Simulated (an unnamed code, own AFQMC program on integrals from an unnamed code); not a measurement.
**The cobalt atom (quartet): AFQMC on the coupled-cluster ladder, def2-TZVPP**

Aim: compute the cobalt atom (quartet) with auxiliary-field quantum Monte Carlo on the same integrals as coupled cluster, and set the energies side by side.

Computed with the unnamed code, Gaussian basis, and an in-house AFQMC program on its integrals; all values are calculated. Level: def2-TZVPP, frozen cores.

Plan: CCSD(T) on UHF; PBE (unrestricted); CCSDT(Q) on UHF; r2SCAN (unrestricted); PBE0 (unrestricted); B3LYP (unrestricted); wB97M-V (unrestricted); B2PLYP (unrestricted); Phaseless AFQMC, CISD trial on UHF; Phaseless AFQMC, single-determinant trial on UHF; Free-projection AFQMC, CISD trial on UHF.

### 1 The atom

A free atom, in its lowest state of this spin that the program finds.

1 atom, charge 0, spin multiplicity 4.

### 2 CCSD(T) on UHF

The input, in.yaml:

```yaml
crystal:
  periodic: [false, false, false]
  atoms:
    - {symbol: Co, position_ang: [0.000000, 0.000000, 0.000000]}
basis:
  gaussian: {orbitals: def2-TZVPP}
magnetization: {spin_polarized: true, initial_magnetization: 3}
correlation: {method: ccsd_t, electrons: outside_noble_gas, hamiltonian_folder: ham}
```

On the command line:

```
$ dft run in.yaml --threads 1 --pin off --events-out ev --progress --plain --max-ram 24576MiB --backend cuda --devices 0, --max-vram 18GiB
```

Log:

```text
Functional definition: HF
  name "HF"
  cite "Fock, Z. Phys. 61, 126 (1930) doi:10.1007/BF01340294"
  parent pbe
  exchange = exact_x
  correlation = 0
451 factors; integrals over basis functions are off by at most 1.9e-4 eV
mean field evaluation 1: about -37585.2298 eV, gradient 3.7e1 eV
mean field evaluation 2: about -37585.2300 eV, gradient 3.7e1 eV
mean field evaluation 4: about -37587.6563 eV, gradient 3.2e0 eV
mean field evaluation 8: about -37587.7304 eV, gradient 2.5e-3 eV
mean field evaluation 16: about -37588.1138 eV, gradient 7.5e-2 eV
mean field evaluation 32: about -37589.7405 eV, gradient 2.7e-6 eV
mean field evaluation 64: about -37587.6901 eV, gradient 1.5e0 eV
mean field evaluation 96: about -37584.2034 eV, gradient 1.5e-2 eV
mean field evaluation 128: about -37576.9887 eV, gradient 3.7e1 eV
mean field evaluation 160: about -37585.8104 eV, gradient 1.5e0 eV
mean field evaluation 192: about -37584.4399 eV, gradient 5.5e-1 eV
mean field evaluation 224: about -37588.7246 eV, gradient 4.3e0 eV
mean field evaluation 256: about -37589.5622 eV, gradient 3.5e0 eV
mean field evaluation 288: about -37589.4475 eV, gradient 4.4e0 eV
mean field evaluation 320: about -37587.7295 eV, gradient 2.5e-1 eV
mean field evaluation 352: about -37588.1142 eV, gradient 1.9e-3 eV
mean field evaluation 384: about -37589.7405 eV, gradient 2.3e-3 eV
mean field evaluation 416: about -37589.7405 eV, gradient 1.2e-3 eV
mean field evaluation 448: about -37589.7241 eV, gradient 2.6e0 eV
mean field evaluation 480: about -37588.0021 eV, gradient 3.2e-2 eV
mean field evaluation 512: about -37588.1142 eV, gradient 5.7e-4 eV
mean field evaluation 544: about -37587.7293 eV, gradient 2.8e-1 eV
mean field evaluation 576: about -37585.7851 eV, gradient 4.7e-1 eV
mean field evaluation 608: about -37585.7663 eV, gradient 4.4e-1 eV
mean field evaluation 640: about -37587.6842 eV, gradient 1.6e0 eV
mean field evaluation 672: about -37585.6078 eV, gradient 3.5e0 eV
mean field evaluation 704: about -37585.7805 eV, gradient 8.4e-4 eV
mean field evaluation 736: about -37587.9931 eV, gradient 6.8e-1 eV
mean field evaluation 768: about -37585.5438 eV, gradient 2.1e-4 eV
mean field evaluation 800: about -37585.5714 eV, gradient 5.4e-2 eV
mean field evaluation 832: about -37584.1441 eV, gradient 3.3e-2 eV
mean field evaluation 864: about -37582.1087 eV, gradient 3.1e-2 eV
mean field evaluation 896: about -37581.6677 eV, gradient 2.6e-3 eV
mean field evaluation 928: about -37580.7185 eV, gradient 6.0e-3 eV
mean field evaluation 960: about -37584.1934 eV, gradient 1.1e-1 eV
mean field -37589.74047563 eV, -1381.3974832381 hartree, gradient 2.7e-6 eV, S^2 3.759820; 23 other end points of the search recorded, 0 dependent functions left out
determinant -37589.74047563 eV, -1381.3974832381 hartree, with singles and doubles -37596.47995048 eV, -1381.6451543708 hartree
determinant -37589.29626639 eV, -1381.3811588499 hartree, with singles and doubles -37596.20744246 eV, -1381.6351398856 hartree
determinant -37588.11421533 eV, -1381.3377192745 hartree, with singles and doubles -37595.85789551 eV, -1381.6222942724 hartree
determinant -37588.00218679 eV, -1381.3336023017 hartree, with singles and doubles -37595.13209529 eV, -1381.5956216061 hartree
determinant -37587.73040491 eV, -1381.3236145016 hartree, with singles and doubles -37595.60612518 eV, -1381.6130418832 hartree
determinant -37585.78603620 eV, -1381.2521602696 hartree, with singles and doubles -37592.87215744 eV, -1381.5125704221 hartree
determinant -37585.54377393 eV, -1381.2432572955 hartree, with singles and doubles -37592.78506040 eV, -1381.5093696648 hartree
determinant -37584.42700447 eV, -1381.2022167746 hartree, with singles and doubles -37591.99295936 eV, -1381.4802604885 hartree
determinant -37584.20341721 eV, -1381.1940000946 hartree, with singles and doubles -37591.84254764 eV, -1381.4747329596 hartree
determinant -37589.74047563 eV, -1381.3974832381 hartree, with singles and doubles -37596.40007802 eV, -1381.6422191121 hartree
determinant -37589.29626639 eV, -1381.3811588499 hartree, with singles and doubles -37596.12198901 eV, -1381.6319995293 hartree
9 core orbitals not correlated: weight in the atoms' cores, before any rotation towards them, 1.000 or more for the frozen orbitals, at most 0.000 for the correlated occupied ones
reference -37589.74047563 eV, -1381.3974832381 hartree; 6, 3 occupied and 49, 52 virtual orbitals, 451 factors
second order -6.52750537 eV of doubles, -0.00000000 eV of singles
cycle   1  -6.65960374 eV  change   -1.3e-6 eV  update   6.1e-6
perturbative correction -0.21039947 eV, -0.0077320378 hartree
Total energy: -37596.61047883 eV, -1381.6499511992 hartree
```

It took 14 s on 1 × NVIDIA H100 80GB HBM3 with 1 thread of AMD EPYC 7R13 (Zen 3), shared host; peak host memory 1.6 GiB.

From the report: ⟨S²⟩ of the determinant 3.760 (pure quartet: 3.75); correlation -6.8700 eV; T1 0.020; largest double amplitude 0.12.

This run also writes the integrals to the folder ham.

### 3 PBE (unrestricted)

The input, in.yaml:

```yaml
crystal:
  periodic: [false, false, false]
  atoms:
    - {symbol: Co, position_ang: [0.000000, 0.000000, 0.000000]}
basis:
  gaussian: {orbitals: def2-TZVPP}
magnetization: {spin_polarized: true, initial_magnetization: 3}
hamiltonian: {xc: {name: PBE}}
output: {orbitals: {seedname: orbitals}}
```

On the command line:

```
$ dft run in.yaml --threads 1 --pin off --events-out ev --progress --plain --max-ram 8192MiB --backend cpu
```

Log:

```text
Functional definition: PBE
  name "PBE"
  cite "Perdew, Burke & Ernzerhof, Phys. Rev. Lett. 77, 3865 (1996) doi:10.1103/PhysRevLett.77.3865"
  parent pbe
  parameter kappa = 0.804
  parameter beta = 0.06672455060314922
  exchange = pbe_x(kappa = kappa, mu = beta*pi^2/3)
  correlation = pbe_c(beta = beta)
486 factors; their error is unknown
mean field evaluation 1: about -37612.1362 eV, gradient 5.7e1 eV
mean field evaluation 2: about -37282.0170 eV, gradient 2.7e2 eV
mean field evaluation 4: about -37618.0257 eV, gradient 1.9e1 eV
mean field evaluation 8: about -37618.0256 eV, gradient 1.9e1 eV
mean field evaluation 16: about -37619.3468 eV, gradient 1.9e-1 eV
mean field evaluation 32: about -37619.3412 eV, gradient 1.2e-4 eV
mean field evaluation 64: about -37619.1589 eV, gradient 7.8e-7 eV
mean field evaluation 96: about -37619.3372 eV, gradient 6.2e-6 eV
mean field evaluation 128: about -37619.3412 eV, gradient 3.5e-3 eV
mean field evaluation 160: about -37618.9940 eV, gradient 1.1e1 eV
mean field evaluation 192: about -37619.3365 eV, gradient 1.2e0 eV
mean field evaluation 224: about -37619.1154 eV, gradient 1.9e0 eV
mean field -37619.34118997 eV, -1382.4852894262 hartree, gradient 8.9e-7 eV, S^2 3.751183; 13 other end points of the search recorded, 0 dependent functions left out
reference -37619.34121868 eV, -1382.4852904813 hartree; 15, 12 occupied and 49, 52 virtual orbitals, 486 factors
Total energy: -37619.34121868 eV, -1382.4852904813 hartree
```

Wall time 16 s (1 thread of AMD EPYC 7R13 (Zen 3), shared host); peak memory 1.6 GiB.

From the report: ⟨S²⟩ of the determinant 3.751 (pure quartet: 3.75).

### 4 CCSDT(Q) on UHF

in.yaml: that of step 3 with these lines changed.

```diff
@@ -7,3 +7,2 @@
 magnetization: {spin_polarized: true, initial_magnetization: 3}
-hamiltonian: {xc: {name: PBE}}
-output: {orbitals: {seedname: orbitals}}
+correlation: {method: ccsdt_q, electrons: outside_noble_gas}
```

On the command line:

```
$ dft run in.yaml --threads 1 --pin off --events-out ev --progress --plain --max-ram 24576MiB --backend cuda --devices 0, --max-vram 18GiB
```

Log:

```text
Functional definition: HF
  name "HF"
  cite "Fock, Z. Phys. 61, 126 (1930) doi:10.1007/BF01340294"
  parent pbe
  exchange = exact_x
  correlation = 0
714 factors; integrals over basis functions are off by at most 3.9e-8 eV
mean field evaluation 1: about -37585.2300 eV, gradient 3.7e1 eV
mean field evaluation 2: about -37585.2301 eV, gradient 3.7e1 eV
mean field evaluation 4: about -37587.6564 eV, gradient 3.2e0 eV
mean field evaluation 8: about -37587.7304 eV, gradient 2.5e-3 eV
mean field evaluation 16: about -37588.1138 eV, gradient 7.5e-2 eV
mean field evaluation 32: about -37589.7405 eV, gradient 3.3e-6 eV
mean field evaluation 64: about -37588.1142 eV, gradient 1.0e-6 eV
mean field evaluation 96: about -37582.5674 eV, gradient 1.7e1 eV
mean field evaluation 128: about -37585.7860 eV, gradient 2.1e-5 eV
mean field evaluation 160: about -37586.2278 eV, gradient 2.8e0 eV
mean field evaluation 192: about -37584.7700 eV, gradient 2.2e0 eV
mean field evaluation 224: about -37589.5489 eV, gradient 1.2e0 eV
mean field evaluation 256: about -37589.2926 eV, gradient 6.5e-1 eV
mean field evaluation 288: about -37589.4476 eV, gradient 4.4e0 eV
mean field evaluation 320: about -37587.8318 eV, gradient 8.0e-1 eV
mean field evaluation 352: about -37588.1142 eV, gradient 5.7e-3 eV
mean field evaluation 384: about -37589.7410 eV, gradient 1.3e-1 eV
mean field evaluation 416: about -37589.7405 eV, gradient 1.9e-2 eV
mean field evaluation 448: about -37589.5932 eV, gradient 1.1e0 eV
mean field evaluation 480: about -37588.0018 eV, gradient 9.9e-2 eV
mean field evaluation 512: about -37588.1142 eV, gradient 5.6e-4 eV
mean field evaluation 544: about -37587.6564 eV, gradient 3.2e0 eV
mean field evaluation 576: about -37585.7860 eV, gradient 2.8e-4 eV
mean field evaluation 608: about -37585.6051 eV, gradient 8.8e0 eV
mean field evaluation 640: about -37588.1142 eV, gradient 2.1e-4 eV
mean field evaluation 672: about -37585.7805 eV, gradient 1.7e-3 eV
mean field evaluation 704: about -37585.7805 eV, gradient 2.6e-3 eV
mean field evaluation 736: about -37575.4191 eV, gradient 7.4e0 eV
mean field evaluation 768: about -37585.5438 eV, gradient 5.2e-3 eV
mean field evaluation 800: about -37585.5698 eV, gradient 2.1e-1 eV
mean field evaluation 832: about -37584.1442 eV, gradient 2.4e-3 eV
mean field evaluation 864: about -37582.1087 eV, gradient 7.4e-3 eV
mean field evaluation 896: about -37581.6173 eV, gradient 3.4e0 eV
mean field evaluation 928: about -37580.7184 eV, gradient 6.9e-4 eV
mean field -37589.74047561 eV, -1381.3974832375 hartree, gradient 3.3e-6 eV, S^2 3.759820; 23 other end points of the search recorded, 0 dependent functions left out
determinant -37589.74047561 eV, -1381.3974832375 hartree, with singles and doubles -37596.47994312 eV, -1381.6451541001 hartree
determinant -37589.29626640 eV, -1381.3811588502 hartree, with singles and doubles -37596.20742353 eV, -1381.6351391901 hartree
determinant -37588.11421431 eV, -1381.3377192369 hartree, with singles and doubles -37595.85797134 eV, -1381.6222970590 hartree
determinant -37588.00218693 eV, -1381.3336023066 hartree, with singles and doubles -37595.13209120 eV, -1381.5956214558 hartree
determinant -37587.73040390 eV, -1381.3236144646 hartree, with singles and doubles -37595.60612906 eV, -1381.6130420258 hartree
determinant -37585.78604538 eV, -1381.2521606071 hartree, with singles and doubles -37592.87214606 eV, -1381.5125700036 hartree
determinant -37585.54378254 eV, -1381.2432576119 hartree, with singles and doubles -37592.78505603 eV, -1381.5093695041 hartree
determinant -37584.42700684 eV, -1381.2022168619 hartree, with singles and doubles -37591.99296743 eV, -1381.4802607850 hartree
determinant -37584.20341924 eV, -1381.1940001689 hartree, with singles and doubles -37591.84256192 eV, -1381.4747334846 hartree
determinant -37589.74047561 eV, -1381.3974832375 hartree, with singles and doubles -37596.40006600 eV, -1381.6422186703 hartree
determinant -37589.29626640 eV, -1381.3811588502 hartree, with singles and doubles -37596.12197779 eV, -1381.6319991172 hartree
9 core orbitals not correlated: weight in the atoms' cores, before any rotation towards them, 1.000 or more for the frozen orbitals, at most 0.000 for the correlated occupied ones
reference -37589.74047561 eV, -1381.3974832375 hartree; 6, 3 occupied and 49, 52 virtual orbitals, 714 factors
second order -6.52752968 eV of doubles, -0.00000000 eV of singles
cycle   1  -6.44372646 eV  change    8.4e-2 eV  update   8.3e-2
cycle   2  -6.75784299 eV  change   -3.1e-1 eV  update   4.1e-2
cycle   3  -6.88710739 eV  change   -1.3e-1 eV  update   2.3e-2
cycle   4  -6.87357783 eV  change    1.4e-2 eV  update   6.2e-3
cycle   5  -6.87159102 eV  change    2.0e-3 eV  update   3.4e-3
cycle   6  -6.87591909 eV  change   -4.3e-3 eV  update   1.8e-3
cycle   7  -6.87965172 eV  change   -3.7e-3 eV  update   1.1e-3
cycle   8  -6.87918870 eV  change    4.6e-4 eV  update   5.3e-4
cycle   9  -6.87865001 eV  change    5.4e-4 eV  update   3.0e-4
cycle  10  -6.87893375 eV  change   -2.8e-4 eV  update   1.6e-4
cycle  11  -6.87886166 eV  change    7.2e-5 eV  update   9.4e-5
cycle  12  -6.87887814 eV  change   -1.6e-5 eV  update   5.6e-5
cycle  13  -6.87888845 eV  change   -1.0e-5 eV  update   3.0e-5
cycle  14  -6.87887259 eV  change    1.6e-5 eV  update   1.2e-5
cycle  15  -6.87887047 eV  change    2.1e-6 eV  update   6.4e-6
cycle  16  -6.87887602 eV  change   -5.5e-6 eV  update   4.5e-6
cycle  17  -6.87887834 eV  change   -2.3e-6 eV  update   3.5e-6
cycle  18  -6.87887971 eV  change   -1.4e-6 eV  update   2.7e-6
cycle  19  -6.87888045 eV  change   -7.4e-7 eV  update   2.1e-6
cycle  20  -6.87888053 eV  change   -8.0e-8 eV  update   1.6e-6
cycle  21  -6.87888062 eV  change   -8.9e-8 eV  update   1.2e-6
cycle  22  -6.87888065 eV  change   -2.5e-8 eV  update   9.4e-7
perturbative correction -0.00253711 eV, -0.0000932371 hartree
Total energy: -37596.62189337 eV, -1381.6503706758 hartree
```

Wall time 8 s (1 × NVIDIA H100 80GB HBM3 with 1 thread of AMD EPYC 7R13 (Zen 3), shared host); peak host memory 1.6 GiB.

From the report: ⟨S²⟩ of the determinant 3.760 (pure quartet: 3.75); correlation -6.8814 eV; T1 0.021; largest double amplitude 0.12.

### 5 r2SCAN (unrestricted)

in.yaml: that of step 4 with these lines changed.

```diff
@@ -7,2 +7,2 @@
 magnetization: {spin_polarized: true, initial_magnetization: 3}
-correlation: {method: ccsdt_q, electrons: outside_noble_gas}
+hamiltonian: {xc: {name: r2SCAN}}
```

On the command line:

```
$ dft run in.yaml --threads 1 --pin off --events-out ev --progress --plain --max-ram 8192MiB --backend cpu
```

Log:

```text
Functional definition: r2SCAN
  name "r2SCAN"
  cite "Furness, Kaplan, Ning, Perdew & Sun, J. Phys. Chem. Lett. 11, 8208 (2020) doi:10.1021/acs.jpclett.0c02405"
  cite "Furness, Kaplan, Ning, Perdew & Sun, J. Phys. Chem. Lett. 11, 9248 (2020) doi:10.1021/acs.jpclett.0c03077"
  parent r2scan
  parameter k0 = 0.174
  parameter k1 = 0.065
  parameter a1 = 4.9479
  exchange = r2scan_x(k0 = k0, k1 = k1, a1 = a1)
  correlation = r2scan_c
486 factors; their error is unknown
mean field evaluation 1: about -37617.5371 eV, gradient 5.7e1 eV
mean field evaluation 2: about -37313.0308 eV, gradient 2.6e2 eV
mean field evaluation 4: about -37625.1123 eV, gradient 7.9e0 eV
mean field evaluation 8: about -37625.3363 eV, gradient 2.4e-1 eV
mean field evaluation 16: about -37625.3354 eV, gradient 1.1e0 eV
mean field evaluation 32: about -37625.3266 eV, gradient 6.3e-2 eV
mean field evaluation 64: about -37621.7047 eV, gradient 3.6e1 eV
mean field evaluation 96: about -37625.3246 eV, gradient 6.3e-4 eV
mean field evaluation 128: about -37625.3248 eV, gradient 5.5e-2 eV
mean field evaluation 160: about -37625.3267 eV, gradient 1.6e-6 eV
mean field evaluation 192: about -37625.3253 eV, gradient 4.3e-4 eV
mean field evaluation 224: about -37625.3164 eV, gradient 6.8e-1 eV
mean field evaluation 256: about -37625.3274 eV, gradient 7.3e-2 eV
mean field evaluation 288: about -37621.9072 eV, gradient 3.5e1 eV
mean field evaluation 320: about -37624.7080 eV, gradient 7.4e0 eV
mean field -37625.32666750 eV, -1382.7052516682 hartree, gradient 3.5e-6 eV, S^2 3.751087; 24 other end points of the search recorded, 0 dependent functions left out
reference -37625.32668324 eV, -1382.7052522465 hartree; 15, 12 occupied and 49, 52 virtual orbitals, 486 factors
Total energy: -37625.32668324 eV, -1382.7052522465 hartree
```

Wall time 61 s (1 thread of AMD EPYC 7R13 (Zen 3), shared host); peak memory 1.6 GiB.

From the report: ⟨S²⟩ of the determinant 3.751 (pure quartet: 3.75).

### 6 PBE0 (unrestricted)

in.yaml: that of step 5 with these lines changed.

```diff
@@ -7,2 +7,3 @@
 magnetization: {spin_polarized: true, initial_magnetization: 3}
-hamiltonian: {xc: {name: r2SCAN}}
+hamiltonian: {xc: {name: PBE0}}
+output: {orbitals: {seedname: orbitals}}
```

Launched as before.

Log:

```text
Functional definition: PBE0
  name "PBE0"
  cite "Adamo & Barone, J. Chem. Phys. 110, 6158 (1999) doi:10.1063/1.478522"
  cite "Perdew, Burke & Ernzerhof, Phys. Rev. Lett. 77, 3865 (1996) doi:10.1103/PhysRevLett.77.3865"
  parent pbe
  parameter a = 0.25
  parameter kappa = 0.804
  parameter beta = 0.06672455060314922
  exchange = (1 - a)*pbe_x(kappa = kappa, mu = beta*pi^2/3) + a*exact_x
  correlation = pbe_c(beta = beta)
571 factors; their error is unknown
mean field evaluation 1: about -37614.1118 eV, gradient 5.1e1 eV
mean field evaluation 2: about -37430.5976 eV, gradient 2.4e2 eV
mean field evaluation 4: about -37619.0819 eV, gradient 6.8e0 eV
mean field evaluation 8: about -37619.3534 eV, gradient 7.3e-1 eV
mean field evaluation 16: about -37619.5190 eV, gradient 1.9e-3 eV
mean field evaluation 32: about -37619.4284 eV, gradient 6.4e0 eV
mean field -37619.51898954 eV, -1382.4918234400 hartree, gradient 9.7e-6 eV, S^2 3.750661; 4 other end points of the search recorded, 0 dependent functions left out
reference -37619.51901369 eV, -1382.4918243272 hartree; 15, 12 occupied and 49, 52 virtual orbitals, 571 factors
Total energy: -37619.51901369 eV, -1382.4918243272 hartree
```

Run time: 2.9 s. Hardware: 1 thread of AMD EPYC 7R13 (Zen 3), shared host; peak memory 1.6 GiB.

From the report: ⟨S²⟩ of the determinant 3.751 (pure quartet: 3.75).

### 7 B3LYP (unrestricted)

in.yaml: that of step 6 with these lines changed.

```diff
@@ -7,3 +7,2 @@
 magnetization: {spin_polarized: true, initial_magnetization: 3}
-hamiltonian: {xc: {name: PBE0}}
-output: {orbitals: {seedname: orbitals}}
+hamiltonian: {xc: {name: B3LYP}}
```

Launched as before.

Log:

```text
Functional definition: B3LYP
  name "B3LYP"
  cite "Stephens, Devlin, Chabalowski & Frisch, J. Phys. Chem. 98, 11623 (1994) doi:10.1021/j100096a001"
  cite "Becke, Phys. Rev. A 38, 3098 (1988) doi:10.1103/PhysRevA.38.3098"
  cite "Lee, Yang & Parr, Phys. Rev. B 37, 785 (1988) doi:10.1103/PhysRevB.37.785"
  cite "Vosko, Wilk & Nusair, Can. J. Phys. 58, 1200 (1980) doi:10.1139/p80-159"
  parameter a0 = 0.2
  parameter ax = 0.72
  parameter ac = 0.81
  exchange = (1 - a0 - ax)*slater_x + ax*b88_x + a0*exact_x
  correlation = (1 - ac)*vwn_rpa_c + ac*lyp_c
556 factors; their error is unknown
mean field evaluation 1: about -37620.4844 eV, gradient 5.3e1 eV
mean field evaluation 2: about -37334.3485 eV, gradient 2.5e2 eV
mean field evaluation 4: about -37625.3587 eV, gradient 1.7e1 eV
mean field evaluation 8: about -37626.0107 eV, gradient 7.0e0 eV
mean field evaluation 16: about -37626.9077 eV, gradient 2.2e-1 eV
mean field evaluation 32: about -37626.9902 eV, gradient 9.2e-1 eV
mean field -37627.02085037 eV, -1382.7675117405 hartree, gradient 2.9e-6 eV, S^2 3.751475; 6 other end points of the search recorded, 0 dependent functions left out
reference -37627.02100466 eV, -1382.7675174103 hartree; 15, 12 occupied and 49, 52 virtual orbitals, 556 factors
Total energy: -37627.02100466 eV, -1382.7675174103 hartree
```

Run time: 4.9 s. Hardware: 1 thread of AMD EPYC 7R13 (Zen 3), shared host; peak memory 1.6 GiB.

From the report: ⟨S²⟩ of the determinant 3.751 (pure quartet: 3.75).

(Part 1 of 2 ends here.)
